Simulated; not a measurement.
# Ba3N: one candidate structure

Aim: relax Ba3N from this start, Cu3Au (L1_2) type (Pm-3m, No. 221), and see where it ends.

Program: an electronic-structure code. Level of theory: DFT PBE, scalar-relativistic, plane waves, PAW. These are calculated values, not measurements.

4 further runs of the same task are left out: 4 set aside as unsound or not needed.

## Step 1: The structure to begin with

It takes space group Pm-3m (No. 221, cubic). The conventional cell has a = 5.700 Å, b = 5.700 Å, c = 5.700 Å, α = 90.00°, β = 90.00°, γ = 90.00°. Ba (site symmetry 4/mmm) has 8 Ba at 4.03 Å and 4 N at 4.03 Å as nearest neighbours. N (site symmetry m-3m) has 12 Ba at 4.03 Å as nearest neighbours.

As a file:

```
Ba N
1.0
     5.69987    0.00000    0.00000
     0.00000    5.69987    0.00000
     0.00000    0.00000    5.69987
Ba N
3 1
Direct
  0.00000 0.50000 0.50000
  0.50000 0.00000 0.50000
  0.50000 0.50000 0.00000
  0.00000 0.00000 0.00000
```

This is candidate A: Cu3Au (L1_2) type (Pm-3m, No. 221).

## Step 2: Quick check of gap, pressure and forces (candidate A)

Contents of input.yaml:

```yaml
crystal:
  lattice:
    - [5.6998651616, 0.0, 0.0]
    - [0.0, 5.6998651616, 0.0]
    - [0.0, 0.0, 5.6998651616]
  atoms:
    - { symbol: Ba, position: [0.0, 0.5, 0.5] }
    - { symbol: Ba, position: [0.5, 0.0, 0.5] }
    - { symbol: Ba, position: [0.5, 0.5, 0.0] }
    - { symbol: "N", position: [0.0, 0.0, 0.0] }
basis:
  ecutwfc: 420
kpoints:
  mp_grid: { grid: [4, 4, 4] }
hamiltonian:
  xc: pbe
scf:
  occupations: { method: gaussian, width: 0.1 }
  lower_state_search: "off"
output:
  forces: true
  stress: true
  eigenvalues: true
```

The run is started by

```bash
dft run input.yaml --threads 1 --pin off --max-ram 2560MiB --backend cpu --events-out ev --progress --plain --runs-dir out
```

The log of the run, cut to the lines that bear on the results:

```text
Warning: RAYON_NUM_THREADS=1 ignored (pool sized by the plan → 1); use --threads N
[...]
Pseudopotentials: kind: paw
Pseudopotential: Ba, paw, valence charge 10, recommended cutoff 420 eV (normal), Ba.paw
Pseudopotential: N, paw, valence charge 5, recommended cutoff 420 eV (normal), N.paw
Functional definition: PBE
[...]
Crystal: 4 atoms, lattice volume = 185.180 Å³
Basis set: ecut = 420 eV, 3695 PW (Γ), exchange–correlation on 80×80×80 points (8 copies of the dense FFT grid, shifted against one another)
Bands: 22, of which v1, the nominal top of the filled ones, is band 18 counted from 1 (17 counted from 0)
Symmetry: 48 space group operations
Space group: Pm-3m (ITA 221), of the structure as read, at distance tolerance 5.7e-5 Å
[...]
SCF converged after 7 iterations
Free energy (F): -18228.817758 eV
[...]
E sigma→0 (E₀):  -18228.808606 eV
Entropy (-TS):   -0.018304 eV (-4.576 meV/atom)
Fermi energy:    6.305406 eV
[...]
--- Forces (eV/Å), atoms counted from 1 ---
  atom   1  Ba     0.00000000    -0.00000000    -0.00000000
  atom   2  Ba    -0.00000000    -0.00000000    -0.00000000
  atom   3  Ba     0.00000000    -0.00000000     0.00000000
  atom   4  N     -0.00000000     0.00000000    -0.00000000
[...]
--- Stress (GPa, compression-positive) ---
       -3.093096       0.000000       0.000000
        0.000000      -3.093096       0.000000
        0.000000      -0.000000      -3.093096
  P = ⅓ Tr σ = -3.0931 GPa (-30.931 kbar)
--- Band table (eV; the first three rows and the last of 10) ---
[... band rows left out ...]
[...]
```

Wall time 2.9 s (1 thread of Intel Xeon Platinum 8488C (Sapphire Rapids), shared host); peak memory 0.45 GiB.

Read-out: pressure -3.1 GPa, largest force 0.00 eV/Å, gap on this mesh none (metal). By this gap the next run takes a mesh of 8×8×8.

## Step 3: Full relaxation (candidate A)

Changes to input.yaml since step 2:

```diff
@@ -13,3 +13,3 @@
 kpoints:
-  mp_grid: { grid: [4, 4, 4] }
+  mp_grid: { grid: [8, 8, 8] }
 hamiltonian:
@@ -18,3 +18,2 @@
   occupations: { method: gaussian, width: 0.1 }
-  lower_state_search: "off"
 output:
@@ -23 +22,6 @@
   eigenvalues: true
+relax:
+  adjacent_minimum: "off"
+  f_tol: 0.01
+  max_steps: 80
+  cell: { stress_tol: 0.05 }
```

The run is started by

```bash
dft run input.yaml --threads 1 --pin off --max-ram 2560MiB --backend cpu --events-out ev --progress --plain --runs-dir out
```

The log of the run:

```text
Warning: RAYON_NUM_THREADS=1 ignored (pool sized by the plan → 1); use --threads N
Engine: dft, x86_64-unknown-linux-gnu
Pseudopotentials: kind: paw
Pseudopotential: Ba, paw, valence charge 10, recommended cutoff 420 eV (normal), Ba.paw
Pseudopotential: N, paw, valence charge 5, recommended cutoff 420 eV (normal), N.paw
Functional definition: PBE
  parameter kappa = 0.804
  parameter beta = 0.06672455060314922
  exchange = pbe_x(kappa = kappa, mu = beta*pi^2/3)
  correlation = pbe_c(beta = beta)
Crystal: 4 atoms, lattice volume = 185.180 Å³
Basis set: ecut = 420 eV, 3695 PW (Γ), exchange–correlation on 80×80×80 points (8 copies of the dense FFT grid, shifted against one another)
Bands: 22, of which v1, the nominal top of the filled ones, is band 18 counted from 1 (17 counted from 0)
Symmetry: 48 space group operations
Space group: Pm-3m (ITA 221), of the structure as read, at distance tolerance 5.7e-5 Å
k-points: 35 of 512
Non-local potential: Ba, projectors of the file, l = 0: 3, l = 1: 2, l = 2: 2, l = 3: 2
Non-local potential: N, projectors of the file, l = 0: 2, l = 1: 2, l = 2: 1
PAW form: soft (Blöchl's): semilocal exchange-correlation on the pseudo side does not see the compensation charge
PAW one-centre angular grid: Ba, 194 points (default); XC on 64 Gauss nodes
PAW one-centre angular grid: N, 110 points (default); XC on 64 Gauss nodes
Initial density: superposition of atomic densities (neutral atoms: chi_scale 0, normalization atom), corrected by the library's trained network
Initial wavefunctions: pseudopotential atomic-orbital guess
Functional: x = pbe(κ = 0.804, μ = 0.2195149727645171), c = pbe(β = 0.06672455060314922)
SCF iter   1: F=—  HF=-18228.818841 eV  |F-HF|=—  |Δ(HF+E_count)|=         —  Δρ=1.94e-3  dr2=2.81e-2  ethr=1.77e-3  ⟨swp⟩=7.9  Hψ=9779  notcnv=0
automatic band count: the SCF goes on with 26 bands, as 22 were too few: the levels above may hold too much charge
preconditioner: auto → Kerker (q_TF=auto, 2.067 Å⁻¹)  [metal: Δε(μ)=0.005 eV  Ē_g=2.223 eV  σ=0.100 eV  W_gap=0.03  n_scr=26 (ndim 8)  ℏωp=8.2 eV  f_vac=0.000  D(μ)=5.16/eV (n_scr^D=32)]
SCF iter   2: F=—  HF=-18228.815740 eV  |F-HF|=—  |Δ(HF+E_count)|=   3.10e-3  Δρ=1.37e-3  dr2=1.55e-2  ethr=8.04e-5  ⟨swp⟩=1.5  Hψ=1342  notcnv=0
SCF iter   3: F=—  HF=-18228.812606 eV  |F-HF|=—  |Δ(HF+E_count)|=   3.13e-3  Δρ=5.32e-4  dr2=1.31e-3  ethr=4.44e-5  ⟨swp⟩=2.4  Hψ=1111  notcnv=0
SCF iter   4: F=—  HF=-18228.812441 eV  |F-HF|=—  |Δ(HF+E_count)|=   1.65e-4  Δρ=2.92e-4  dr2=2.21e-4  ethr=3.73e-6  ⟨swp⟩=2.8  Hψ=1368  notcnv=0
SCF iter   5: F=—  HF=-18228.812407 eV  |F-HF|=—  |Δ(HF+E_count)|=   3.43e-5  Δρ=4.67e-5  dr2=8.34e-6  ethr=6.31e-7  ⟨swp⟩=2.0  Hψ=1362  notcnv=0
SCF iter   6: F=—  HF=-18228.812439 eV  |F-HF|=—  |Δ(HF+E_count)|=   3.19e-5  Δρ=2.11e-5  dr2=1.47e-6  ethr=2.38e-8  ⟨swp⟩=2.8  Hψ=1528  notcnv=0
SCF iter   7: F=-18228.812439 eV  HF=-18228.812439 eV  |F-HF|=1.32e-8  |Δ(HF+E_count)|=   5.52e-8  Δρ=3.00e-6  dr2=2.93e-8  ethr=2.86e-10  ⟨swp⟩=8.2  Hψ=5293  notcnv=0
SCF 1 converged in 7 iterations: F = -18228.812439 eV  dr2 = 2.93e-8
relax step   1: F+E_penalty+E_count = -18228.81243886 eV  Δ(F+E_penalty+E_count) = +0.000e0 eV  max|allowed force component| = 5.877e-29 eV/Å  Δτ_max = 0.0000 Å  P = -3.008 GPa  Ω = 185.180 Å³  (7 SCF iters, dr2 threshold 1.00e-7 eV, accepted)
Crystal: 4 atoms, lattice volume = 163.690 Å³
Basis set: ecut = 420 eV, 3191 PW (Γ), exchange–correlation on 80×80×80 points (8 copies of the dense FFT grid, shifted against one another)
Bands: 26, of which v1, the nominal top of the filled ones, is band 18 counted from 1 (17 counted from 0)
Initial density: handed on by an earlier stage of this run
Initial wavefunctions: those handed on with the density
SCF iter   1: F=—  HF=-18229.326550 eV  |F-HF|=—  |Δ(HF+E_count)|=         —  Δρ=1.91e-2  dr2=1.41e0  ethr=3.10e-3  ⟨swp⟩=7.6  Hψ=4448  notcnv=0
preconditioner: auto → Kerker (q_TF=auto, 2.110 Å⁻¹)  [metal: Δε(μ)=0.010 eV  Ē_g=11.292 eV  σ=0.100 eV  W_gap=0.06  n_scr=26 (ndim 8)  ℏωp=15.6 eV  f_vac=0.000  D(μ)=4.71/eV (n_scr^D=26)]
SCF iter   2: F=—  HF=-18229.228340 eV  |F-HF|=—  |Δ(HF+E_count)|=   9.82e-2  Δρ=7.52e-3  dr2=2.53e-1  ethr=3.10e-3  ⟨swp⟩=1.0  Hψ=1190  notcnv=0
SCF iter   3: F=—  HF=-18229.205468 eV  |F-HF|=—  |Δ(HF+E_count)|=   2.29e-2  Δρ=1.26e-3  dr2=9.98e-3  ethr=7.22e-4  ⟨swp⟩=1.9  Hψ=994  notcnv=0  defer=46
SCF iter   4: F=—  HF=-18229.203871 eV  |F-HF|=—  |Δ(HF+E_count)|=   1.60e-3  Δρ=4.09e-4  dr2=4.08e-4  ethr=2.85e-5  ⟨swp⟩=2.5  Hψ=1302  notcnv=0  defer=46
SCF iter   5: F=—  HF=-18229.203923 eV  |F-HF|=—  |Δ(HF+E_count)|=   5.19e-5  Δρ=8.86e-5  dr2=2.52e-5  ethr=1.17e-6  ⟨swp⟩=2.1  Hψ=1271  notcnv=0  defer=50
SCF iter   6: F=—  HF=-18229.203959 eV  |F-HF|=—  |Δ(HF+E_count)|=   3.63e-5  Δρ=2.30e-5  dr2=1.43e-6  ethr=7.21e-8  ⟨swp⟩=2.4  Hψ=1269  notcnv=0  defer=62
SCF iter   7: F=-18229.203959 eV  HF=-18229.203959 eV  |F-HF|=2.20e-8  |Δ(HF+E_count)|=   3.58e-7  Δρ=4.96e-6  dr2=6.88e-8  ethr=1.14e-9  ⟨swp⟩=10.3  Hψ=4852  notcnv=0
SCF 2 converged in 7 iterations: F = -18229.203959 eV  dr2 = 6.88e-8
relax step   2: F+E_penalty+E_count = -18229.20395937 eV  Δ(F+E_penalty+E_count) = -3.915e-1 eV  max|allowed force component| = 1.397e-30 eV/Å  Δτ_max = 0.0000 Å  P = -2.695 GPa  Ω = 163.690 Å³  energy of the carried Pulay correction = +7.027e-3 eV  (7 SCF iters, dr2 threshold 4.00e-7 eV, accepted)
Crystal: 4 atoms, lattice volume = 139.991 Å³
Basis set: ecut = 420 eV, 2777 PW (Γ), exchange–correlation on 80×80×80 points (8 copies of the dense FFT grid, shifted against one another)
SCF iter   1: F=—  HF=-18229.707327 eV  |F-HF|=—  |Δ(HF+E_count)|=         —  Δρ=2.11e-2  dr2=1.42e0  ethr=3.10e-3  ⟨swp⟩=8.0  Hψ=5007  notcnv=0
preconditioner: auto → Kerker (q_TF=auto, 2.165 Å⁻¹)  [metal: Δε(μ)=0.082 eV  Ē_g=11.432 eV  σ=0.100 eV  W_gap=0.41  n_scr=26 (ndim 8)  ℏωp=16.9 eV  f_vac=0.000  D(μ)=3.58/eV (n_scr^D=26)]
SCF iter   2: F=—  HF=-18229.588421 eV  |F-HF|=—  |Δ(HF+E_count)|=   1.19e-1  Δρ=8.79e-3  dr2=2.95e-1  ethr=3.10e-3  ⟨swp⟩=1.1  Hψ=1197  notcnv=0  defer=7
SCF iter   3: F=—  HF=-18229.553153 eV  |F-HF|=—  |Δ(HF+E_count)|=   3.53e-2  Δρ=1.71e-3  dr2=1.36e-2  ethr=8.43e-4  ⟨swp⟩=2.0  Hψ=1147  notcnv=0  defer=56
SCF iter   4: F=—  HF=-18229.550765 eV  |F-HF|=—  |Δ(HF+E_count)|=   2.39e-3  Δρ=5.24e-4  dr2=3.68e-4  ethr=3.88e-5  ⟨swp⟩=2.6  Hψ=1561  notcnv=0  defer=63
SCF iter   5: F=—  HF=-18229.550782 eV  |F-HF|=—  |Δ(HF+E_count)|=   1.68e-5  Δρ=2.29e-4  dr2=1.07e-4  ethr=1.05e-6  ⟨swp⟩=2.3  Hψ=1506  notcnv=0  defer=70
SCF iter   6: F=—  HF=-18229.550774 eV  |F-HF|=—  |Δ(HF+E_count)|=   7.83e-6  Δρ=3.56e-5  dr2=1.98e-6  ethr=3.06e-7  ⟨swp⟩=2.0  Hψ=1014  notcnv=0  defer=70
SCF iter   7: F=-18229.550775 eV  HF=-18229.550775 eV  |F-HF|=3.00e-8  |Δ(HF+E_count)|=   7.35e-7  Δρ=6.89e-6  dr2=1.28e-7  ethr=1.14e-9  ⟨swp⟩=10.9  Hψ=5055  notcnv=0
SCF 3 converged in 7 iterations: F = -18229.550775 eV  dr2 = 1.28e-7
relax step   3: F+E_penalty+E_count = -18229.55077476 eV  Δ(F+E_penalty+E_count) = -3.468e-1 eV  max|allowed force component| = 9.302e-30 eV/Å  Δτ_max = 0.0000 Å  P = -1.687 GPa  Ω = 139.991 Å³  energy of the carried Pulay correction = +1.586e-2 eV  (7 SCF iters, dr2 threshold 4.00e-7 eV, accepted)
[... 12 lines left out ...]
relax step   4: F+E_penalty+E_count = -18229.65660857 eV  Δ(F+E_penalty+E_count) = -1.058e-1 eV  max|allowed force component| = 3.303e-30 eV/Å  Δτ_max = 0.0000 Å  P = +0.610 GPa  Ω = 118.698 Å³  energy of the carried Pulay correction = +2.497e-2 eV  (7 SCF iters, dr2 threshold 4.00e-7 eV, accepted)
[... 11 lines left out ...]
relax step   5: F+E_penalty+E_count = -18229.66051591 eV  Δ(F+E_penalty+E_count) = -3.907e-3 eV  max|allowed force component| = 5.465e-30 eV/Å  Δτ_max = 0.0000 Å  P = -0.173 GPa  Ω = 123.695 Å³  energy of the carried Pulay correction = +2.272e-2 eV  (6 SCF iters, dr2 threshold 4.00e-7 eV, accepted)
[... 12 lines left out ...]
relax step   6: F+E_penalty+E_count = -18229.66170256 eV  Δ(F+E_penalty+E_count) = -1.187e-3 eV  max|allowed force component| = 4.585e-30 eV/Å  Δτ_max = 0.0000 Å  P = -0.016 GPa  Ω = 122.556 Å³  energy of the carried Pulay correction = +2.323e-2 eV  (6 SCF iters, dr2 threshold 7.49e-8 eV, accepted)
[... 11 lines left out ...]
relax step   7: F+E_penalty+E_count = -18229.65696454 eV  Δ(F+E_penalty+E_count) = +4.738e-3 eV  max|allowed force component| = 2.662e-30 eV/Å  Δτ_max = 0.0000 Å  P = -0.088 GPa  Ω = 122.556 Å³  stress off target by 8.84e-2 GPa  SCF on the basis re-selected at this cell (its energy is not comparable with the rows above)  (6 SCF iters)
[... 12 lines left out ...]
relax step   8: F+E_penalty+E_count = -18229.65737729 eV  Δ(F+E_penalty+E_count) = -4.127e-4 eV  max|allowed force component| = 3.659e-30 eV/Å  Δτ_max = 0.0000 Å  P = -0.003 GPa  Ω = 121.985 Å³  energy of the carried Pulay correction = +2.490e-4 eV  (6 SCF iters, dr2 threshold 1.95e-8 eV, accepted)
iter 1 solved again at ethr=2.96e-8 eV; its pass at ethr=3.10e-3 eV (dr2=1.04e-5 eV) is discarded
SCF iter   1: F=—  HF=-18229.657076 eV  |F-HF|=—  |Δ(HF+E_count)|=         —  Δρ=1.02e-5  dr2=3.76e-8  ethr=2.96e-8  ⟨swp⟩=3.4  Hψ=8312  notcnv=0
preconditioner: auto → Kerker (q_TF=auto, 2.216 Å⁻¹)  [metal: Δε(μ)=0.029 eV  Ē_g=11.736 eV  σ=0.100 eV  W_gap=0.16  n_scr=26 (ndim 8)  ℏωp=18.1 eV  f_vac=0.000  D(μ)=4.14/eV (n_scr^D=26)]
SCF iter   2: F=—  HF=-18229.657118 eV  |F-HF|=—  |Δ(HF+E_count)|=   4.11e-5  Δρ=4.96e-6  dr2=3.71e-9  ethr=1.08e-10  ⟨swp⟩=2.0  Hψ=1533  notcnv=0
SCF iter   3: F=—  HF=-18229.657118 eV  |F-HF|=—  |Δ(HF+E_count)|=   2.75e-8  Δρ=9.87e-7  dr2=2.91e-10  ethr=1.06e-11  ⟨swp⟩=2.0  Hψ=1130  notcnv=0
iter 4 did not close the SCF: its close was put off for the readings that it lacked (scf_convergence_deferred on its scf_iter line)
SCF iter   4: F=-18229.657118 eV  HF=-18229.657118 eV  |F-HF|=0.00e0  |Δ(HF+E_count)|=   1.19e-9  Δρ=1.18e-7  dr2=1.38e-11  ethr=1.00e-12  ⟨swp⟩=2.0  Hψ=1086  notcnv=0
iter 5 did not close the SCF: its close was put off for the readings that it lacked (scf_convergence_deferred on its scf_iter line)
SCF iter   5: F=-18229.657118 eV  HF=-18229.657118 eV  |F-HF|=3.64e-12  |Δ(HF+E_count)|=  3.64e-12  Δρ=1.56e-8  dr2=5.24e-13  ethr=1.00e-12  ⟨swp⟩=1.0  Hψ=910  notcnv=0
iter 6 did not close the SCF: its close was put off for the readings that it lacked (scf_convergence_deferred on its scf_iter line)
SCF iter   6: F=-18229.657118 eV  HF=-18229.657118 eV  |F-HF|=3.64e-12  |Δ(HF+E_count)|=  3.64e-12  Δρ=5.22e-9  dr2=2.63e-14  ethr=1.00e-12  ⟨swp⟩=1.0  Hψ=910  notcnv=0
iter 7 did not close the SCF: its close was put off for the readings that it lacked (scf_convergence_deferred on its scf_iter line)
SCF iter   7: F=-18229.657118 eV  HF=-18229.657118 eV  |F-HF|=7.28e-12  |Δ(HF+E_count)|=  7.28e-12  Δρ=9.66e-10  dr2=1.91e-15  ethr=1.00e-12  ⟨swp⟩=1.0  Hψ=910  notcnv=0
SCF iter   8: F=-18229.657118 eV  HF=-18229.657118 eV  |F-HF|=0.00e0  |Δ(HF+E_count)|=  7.28e-12  Δρ=1.76e-10  dr2=3.67e-17  ethr=1.00e-12  ⟨swp⟩=2.2  Hψ=2177  notcnv=0
SCF 9 converged in 8 iterations: F = -18229.657118 eV  dr2 = 3.67e-17
relax step   9: F+E_penalty+E_count = -18229.65711760 eV  Δ(F+E_penalty+E_count) = +2.597e-4 eV  max|allowed force component| = 3.205e-30 eV/Å  Δτ_max = 0.0000 Å  P = -0.006 GPa  Ω = 121.985 Å³  stress off target by 5.68e-3 GPa  SCF on the basis re-selected at this cell (its energy is not comparable with the rows above)  (8 SCF iters)
basis re-selected at this cell: Δ(F+E_penalty+E_count) = +2.597e-4 eV, ΔP = -0.003 GPa vs the last step (what re-selecting the basis moved, of the pressure what is left beyond the Pulay correction that the steps carried, after the strain that the cell walked since its last selection, with what the two solves' SCF thresholds leave and, on support functions, any second-order correction that the steps lacked; it is no measure of the basis error at this ecutwfc). This SCF's stress stands 5.68e-3 GPa from its target on what of the cell is left free (relax.cell.stress_tol is 5.00e-2 GPa) and its largest allowed force component is 3.20e-30 eV/Å (relax.f_tol is 1.00e-2 eV/Å): within both
SCF converged after 8 iterations
Free energy (F): -18229.657118 eV
Harris-Foulkes:  -18229.657118 eV  (|F-HF|=0.00e0)
Internal energy: -18229.636401 eV  (E = F + TS)
E sigma→0 (E₀):  -18229.646759 eV
Entropy (-TS):   -0.020717 eV (-5.179 meV/atom)
Fermi energy:    10.463155 eV
--- Per-component energies (eV) ---
  E_band       = -92.259141
  E_kinetic    = 633.034833
  E_local      = -891.888218  (includes V_loc(G=0)·N_el)
  E_nonlocal   = 219.322408
  E_hartree    = 278.314851
  E_xc         = -564.582921
  E_vxc        = -484.287941  (∫ρ·V_xc dr)
  E_paw        = -15804.066246  (= ΣΔE_a)
  E_vpaw       = -125.070002  (= ΣTr[D̂ρ^β])
  E_aug_tail   = 0.000076  (compensation charges beyond the density's cutoff)
  E_ewald      = -2099.771184
  E_smearing   = -0.020717  (= −TS)
  E_closure    = -0.000000  (closes the sum)
  Σ components = -18229.657118   (vs F -18229.657118, Δ=0.00e0)
--- Forces (eV/Å), atoms counted from 1 ---
  atom   1  Ba     0.00000000    -0.00000000     0.00000000
  atom   2  Ba    -0.00000000    -0.00000000     0.00000000
  atom   3  Ba    -0.00000000    -0.00000000    -0.00000000
  atom   4  N      0.00000000     0.00000000     0.00000000
  max |Σ_I F_I| component: 1.03e-29 eV/Å
--- Stress (GPa, compression-positive) ---
       -0.005678       0.000000      -0.000000
        0.000000      -0.005678      -0.000000
       -0.000000      -0.000000      -0.005678
  P = ⅓ Tr σ = -0.0057 GPa (-0.057 kbar)
--- Band table (eV; the first three rows and the last of 35) ---
  k-point 0: bands = ["-18.5762", "-17.9386", "-17.9386", "-4.5884", "-4.5884", "-4.5884", "-3.2056", "-3.2056", "-3.2056", "-2.4830", "-2.4830", "-2.4830", "-1.4376", "7.8954", "9.4760", "9.4760", "9.4760", "9.8181", "9.8181", "9.8181", "9.9187", "9.9187", "10.0275", "14.6064", "14.6064", "14.6064"]
  k-point 1: bands = ["-18.5559", "-17.9614", "-17.9381", "-4.5492", "-4.5492", "-4.5332", "-3.2279", "-3.2279", "-3.2212", "-2.6139", "-2.5216", "-2.5216", "-1.3911", "8.0851", "8.9801", "9.3147", "9.3147", "9.8634", "10.1110", "10.1290", "10.1366", "10.1366", "10.5882", "14.1139", "14.6645", "14.6645"]
  k-point 2: bands = ["-18.4992", "-18.0243", "-17.9368", "-4.4415", "-4.4415", "-4.3702", "-3.3010", "-3.3010", "-3.2583", "-2.9339", "-2.6074", "-2.6074", "-1.3011", "8.3963", "8.6555", "9.1255", "9.1255", "9.9841", "10.6374", "10.6538", "10.8010", "10.8010", "11.3672", "13.4598", "14.5481", "14.7112"]
  k-point 34: bands = ["-18.1473", "-18.1473", "-18.1473", "-5.3679", "-4.4259", "-4.4259", "-4.4259", "-2.5427", "-2.5427", "-2.4735", "-2.4735", "-2.4735", "-1.4301", "9.3688", "9.3688", "9.3688", "9.8322", "9.8322", "9.8322", "10.5234", "12.3873", "12.3873", "12.3873", "13.9657", "14.0660", "14.0660"]
--- Relaxed structure (7 steps of the walk, 7 accepted, 2 SCFs on fresh bases) ---
  F+E_penalty+E_count = -18229.65711760 eV   max|allowed force component| = 3.205e-30 eV/Å   (the final SCF, on the basis selected at the relaxed cell)
  cell:  # Å, volume = 121.9851 Å³
    - [4.959473353709419, -4.846923693374543e-33, -6.66050772433919e-33]
    - [3.209883240645427e-35, 4.959473353709419, -1.0271626370065257e-33]
    - [-2.5518571763130868e-33, -1.2839532962581571e-33, 4.959473353709419]
  atoms:
    - { symbol: Ba, position: [4.44889078638384e-34, 0.5, 0.5] }
    - { symbol: Ba, position: [0.5, -5.631507324543741e-35, 0.5] }
    - { symbol: Ba, position: [0.5, 0.5, 7.320959521912743e-35] }
    - { symbol: N, position: [-7.715165034609851e-34, -1.0136713184173291e-34, -3.9420551271910776e-35] }
```

It took 62 s on 1 thread of Intel Xeon Platinum 8488C (Sapphire Rapids), shared host; peak memory 0.54 GiB.

Step by step:

| step | E - E(step 1) (eV/cell) | largest force component (eV/Å) | pressure (GPa) | volume (Å³) |
| --- | --- | --- | --- | --- |
| 1 | 0.0000 | 0.0000 | -3.01 | 185.18 |
| 2 | -0.3915 | 0.0000 | -2.69 | 163.69 |
| 3 | -0.7383 | 0.0000 | -1.69 | 139.99 |
| 4 | -0.8442 | 0.0000 | 0.61 | 118.70 |
| 5 | -0.8481 | 0.0000 | -0.17 | 123.70 |
| 6 | -0.8493 | 0.0000 | -0.02 | 122.56 |
| 7 | -0.8445 | 0.0000 | -0.09 | 122.56 |
| 8 | -0.8449 | 0.0000 | 0.00 | 121.99 |
| 9 | -0.8447 | 0.0000 | -0.01 | 121.99 |

Step 1 is the start. Steps 7, 9 each repeat the geometry before them on a plane-wave basis chosen anew, so the energy can jump there without any move.

|  | before | after | change |
| --- | --- | --- | --- |
| a (Å) | 5.700 | 4.959 | -13.0 % |
| b (Å) | 5.700 | 4.959 | -13.0 % |
| c (Å) | 5.700 | 4.959 | -13.0 % |
| volume (Å³/atom) | 46.29 | 30.50 | -34.1 % |
| shortest distance (Å) | 4.030 | 3.507 | -13.0 % |
| space group (0.01 Å) | Pm-3m | Pm-3m | same |

Forces and stress were held to the start's 48 operations: a distortion of lower symmetry was not tested.

(Part 1 of 3 ends here.)
